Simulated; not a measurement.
# Tl3Cu: a listed cell, distorted in several ways, part 2 of 2

How do energy, forces, pressure and gap of Tl3Cu change under moves of single atoms, further strains and shifts, swapped elements? Each case is one self-consistent run.

DFT PBEsol, scalar-relativistic, plane waves, PAW. Earlier steps stand in the parts before.

## (7) A distortion that keeps the symmetry

The change: strain xx, yy, zz, yz, xz, xy = +4.2, +4.2, +4.2, +0.0, +0.0, +0.0 %.

input.yaml

```yaml
crystal:
  lattice:
    - [4.9145458762, 0.0, 0.0]
    - [0.0, 4.9145458762, 0.0]
    - [0.0, 0.0, 4.9145458762]
  atoms:
    - { symbol: Tl, position: [0.0, 0.5, 0.5] }
    - { symbol: Tl, position: [0.5, 0.0, 0.5] }
    - { symbol: Tl, position: [0.5, 0.5, 0.0] }
    - { symbol: Cu, position: [0.0, 0.0, 0.0] }
basis:
  ecutwfc: 420
kpoints:
  mp_grid: { grid: [10, 10, 10] }
hamiltonian:
  xc: pbesol
scf:
  occupations: { method: gaussian, width: 0.1 }
output:
  forces: true
  stress: true
  eigenvalues: true
  write_density: true
  write_potential: true
  elf: true
  volumetric_format: npy
```

On the command line:

```bash
$ dft run input.yaml --threads 1 --pin off --max-ram 1331MiB --backend cpu --events-out ev --progress --plain --runs-dir out
```

Output:

```text
Warning: RAYON_NUM_THREADS=1 ignored (pool sized by the plan → 1); use --threads N
Engine: dft, aarch64-unknown-linux-gnu
Pseudopotentials: kind: paw
Pseudopotential: Tl, paw, valence charge 13, recommended cutoff 420 eV (normal), Tl.paw
Pseudopotential: Cu, paw, valence charge 19, recommended cutoff 420 eV (normal), Cu.paw
Functional definition: PBEsol
  exchange = pbesol_x
  correlation = pbesol_c
Crystal: 4 atoms, lattice volume = 118.700 Å³
Basis set: ecut = 420 eV, 2325 PW (Γ), exchange–correlation on 72×72×72 points (8 copies of the dense FFT grid, shifted against one another)
Bands: 35, of which v1, the nominal top of the filled ones, is band 29 counted from 1 (28 counted from 0)
Symmetry: 48 space group operations
Space group: Pm-3m (ITA 221), of the structure as read, at distance tolerance 4.9e-5 Å
k-points: 56 of 1000
Non-local potential: Tl, projectors of the file, l = 0: 2, l = 1: 2, l = 2: 2, l = 3: 1
Non-local potential: Cu, projectors of the file, l = 0: 3, l = 1: 2, l = 2: 3, l = 3: 1
PAW form: soft (Blöchl's): semilocal exchange-correlation on the pseudo side does not see the compensation charge
PAW frozen core: Tl, regenerated for the run's functional, and the local potential with it (the file was generated under x = pbe(κ = 0.804, μ = 0.2195149727645171), c = pbe(β = 0.06672455060314922))
PAW frozen core: Cu, regenerated for the run's functional, and the local potential with it (the file was generated under x = pbe(κ = 0.804, μ = 0.2195149727645171), c = pbe(β = 0.06672455060314922))
PAW one-centre angular grid: Tl, 590 points (default); XC on 64 Gauss nodes
PAW one-centre angular grid: Cu, 590 points (default); XC on 64 Gauss nodes
Initial density: superposition of atomic densities (neutral atoms: chi_scale 0, normalization atom), corrected by the library's trained network
Initial wavefunctions: pseudopotential atomic-orbital guess
Functional: x = pbesol(κ = 0.804, μ = 0.12345679012345678), c = pbesol(β = 0.046)
SCF iter   1: F=—  HF=-40474.051791 eV  |F-HF|=—  |Δ(HF+E_count)|=         —  Δρ=5.46e-3  dr2=2.55e-2  ethr=1.77e-3  ⟨swp⟩=6.5  Hψ=7549  notcnv=0
preconditioner: auto → Kerker (q_TF=auto, 2.421 Å⁻¹)  [metal: Δε(μ)=0.063 eV  Ē_g=10.802 eV  σ=0.100 eV  W_gap=0.34  n_scr=26 (ndim 8)  ℏωp=24.1 eV  f_vac=0.000  D(μ)=2.20/eV (n_scr^D=18)]
SCF iter   2: F=—  HF=-40474.047546 eV  |F-HF|=—  |Δ(HF+E_count)|=   4.24e-3  Δρ=9.90e-4  dr2=2.09e-3  ethr=4.39e-5  ⟨swp⟩=2.9  Hψ=4026  notcnv=0
SCF iter   3: F=—  HF=-40474.046898 eV  |F-HF|=—  |Δ(HF+E_count)|=   6.48e-4  Δρ=7.19e-4  dr2=8.85e-4  ethr=3.61e-6  ⟨swp⟩=2.9  Hψ=3426  notcnv=0
SCF iter   4: F=—  HF=-40474.046702 eV  |F-HF|=—  |Δ(HF+E_count)|=   1.96e-4  Δρ=2.41e-4  dr2=8.79e-5  ethr=1.53e-6  ⟨swp⟩=2.1  Hψ=3165  notcnv=0
SCF iter   5: F=—  HF=-40474.046710 eV  |F-HF|=—  |Δ(HF+E_count)|=   8.61e-6  Δρ=7.27e-5  dr2=8.44e-6  ethr=1.52e-7  ⟨swp⟩=2.0  Hψ=2313  notcnv=0
SCF iter   6: F=—  HF=-40474.046710 eV  |F-HF|=—  |Δ(HF+E_count)|=   5.75e-8  Δρ=1.25e-5  dr2=3.84e-7  ethr=1.46e-8  ⟨swp⟩=2.1  Hψ=2434  notcnv=0
SCF iter   7: F=-40474.046710 eV  HF=-40474.046710 eV  |F-HF|=4.45e-8  |Δ(HF+E_count)|=   2.43e-8  Δρ=5.53e-6  dr2=6.64e-8  ethr=1.72e-10  ⟨swp⟩=10.8  Hψ=13541  notcnv=0
SCF 1 converged in 7 iterations: F = -40474.046710 eV  dr2 = 6.64e-8
SCF converged after 7 iterations
Free energy (F): -40474.046710 eV
Harris-Foulkes:  -40474.046710 eV  (|F-HF|=4.45e-8)
Internal energy: -40474.035855 eV  (E = F + TS)
E sigma→0 (E₀):  -40474.041283 eV
Entropy (-TS):   -0.010856 eV (-2.714 meV/atom)
Fermi energy:    8.342861 eV
--- Per-component energies (eV) ---
  E_band       = -549.580563
  E_kinetic    = 1295.590418
  E_local      = -8486.266557  (includes V_loc(G=0)·N_el)
  E_nonlocal   = 1361.093375
  E_hartree    = 3552.191782
  E_xc         = -769.228042
  E_vxc        = -533.736396  (∫ρ·V_xc dr)
  E_paw        = -31689.692042  (= ΣΔE_a)
  E_vpaw       = -1290.653562  (= ΣTr[D̂ρ^β])
  E_aug_tail   = 0.000352  (compensation charges beyond the density's cutoff)
  E_ewald      = -5738.046139
  E_core_change = 0.320997  (= ΣΔE_core)
  E_smearing   = -0.010856  (= −TS)
  E_closure    = -0.000000  (closes the sum)
  Σ components = -40474.046710   (vs F -40474.046710, Δ=0.00e0)
--- Forces (eV/Å), atoms counted from 1 ---
  atom   1  Tl     0.00000000    -0.00000000    -0.00000000
  atom   2  Tl     0.00000000    -0.00000000    -0.00000000
  atom   3  Tl     0.00000000     0.00000000    -0.00000000
  atom   4  Cu    -0.00000000     0.00000000    -0.00000000
  max |Σ_I F_I| component: 2.06e-28 eV/Å
--- Stress (GPa, compression-positive) ---
       -5.400743       0.000000       0.000000
        0.000000      -5.400743       0.000000
        0.000000       0.000000      -5.400743
  P = ⅓ Tr σ = -5.4007 GPa (-54.007 kbar)
--- Band table (eV; the first three rows and the last of 56) ---
  k-point 0: bands = ["-102.9340", "-60.4891", "-60.4891", "-60.4891", "-3.3570", "-3.3342", "-3.3342", "-3.3342", "-3.1206", "-3.1206", "-2.8829", "-2.8829", "-2.8829", "-2.7946", "-2.7946", "-2.6525", "-2.6063", "-2.6063", "-2.6063", "-0.6385", "4.6099", "4.6099", "6.5655", "6.5655", "6.5655", "6.7272", "6.7272", "7.2927", "7.2927", "7.2927", "8.7039", "12.7683", "12.7683", "12.7683", "13.4016"]
  k-point 1: bands = ["-102.9340", "-60.4891", "-60.4891", "-60.4891", "-3.3439", "-3.3314", "-3.3195", "-3.3195", "-3.1177", "-3.1093", "-2.8858", "-2.8839", "-2.8839", "-2.8045", "-2.7943", "-2.6613", "-2.6264", "-2.6264", "-2.6063", "-0.5762", "4.2581", "4.6330", "6.5355", "6.5355", "6.5653", "6.6359", "6.7040", "7.4052", "7.4052", "7.4789", "9.0945", "12.4794", "12.5987", "12.5987", "13.0427"]
  k-point 2: bands = ["-102.9339", "-60.4891", "-60.4891", "-60.4891", "-3.3238", "-3.3070", "-3.2766", "-3.2766", "-3.1100", "-3.0775", "-2.8936", "-2.8870", "-2.8870", "-2.8333", "-2.7936", "-2.6865", "-2.6831", "-2.6831", "-2.6062", "-0.3897", "3.4944", "4.6977", "6.4779", "6.4779", "6.5646", "6.5775", "6.6381", "7.6730", "7.7069", "7.7069", "10.1057", "11.9195", "11.9838", "11.9838", "12.3810"]
  k-point 55: bands = ["-102.9340", "-60.4891", "-60.4891", "-60.4891", "-3.2349", "-3.2349", "-3.2349", "-3.1667", "-3.1113", "-3.1113", "-3.1113", "-2.8725", "-2.8725", "-2.8725", "-2.8180", "-2.8180", "-2.6519", "-2.6519", "-2.6519", "2.9747", "2.9747", "2.9747", "5.6089", "6.5014", "6.5014", "6.5014", "6.5995", "6.5995", "6.7132", "6.7132", "6.7132", "7.6440", "16.3736", "16.3736", "16.8488"]
```

Run time: 21 s. Hardware: 1 thread of an Arm CPU, shared host.

The SCF converged, but the job hit its time limit in the analysis after it, so its record is incomplete and it isn't used below.

## (8) All points side by side

The summary covers parts 1 to 2.

```
step                                         case  energy (meV/atom)  pressure (GPa)  largest force (eV/Å)  gap on the mesh (eV)
   2                   a change within a subgroup               +0.0            -1.1                  2.20                  0.00
   3                               one atom moved             -192.8            -3.0                  0.10                  0.00
   4               a distortion of lower symmetry            -206.5*            -0.9                  0.00                  0.00
   6  one element swapped, cell strained: Tl → Sc                n/a           -12.2                  0.00                  0.00
   7         a distortion that keeps the symmetry            timeout
```

Energies are counted from step 2, with the smearing taken to zero; a star marks another k mesh, which can shift energies by itself, so starred rows don't rank against the others. Other atoms or functionals have another zero of energy (n/a). A gap of 0.00 means none on the mesh at this level.

What this shows: Among the distorted cells of the listed formula and level the largest force, 2.20 eV/Å, comes in step 2, shared by 2 atoms. The distorted cells of the listed formula and level show no gap on the mesh. Spin-orbit coupling is left out for Tl.
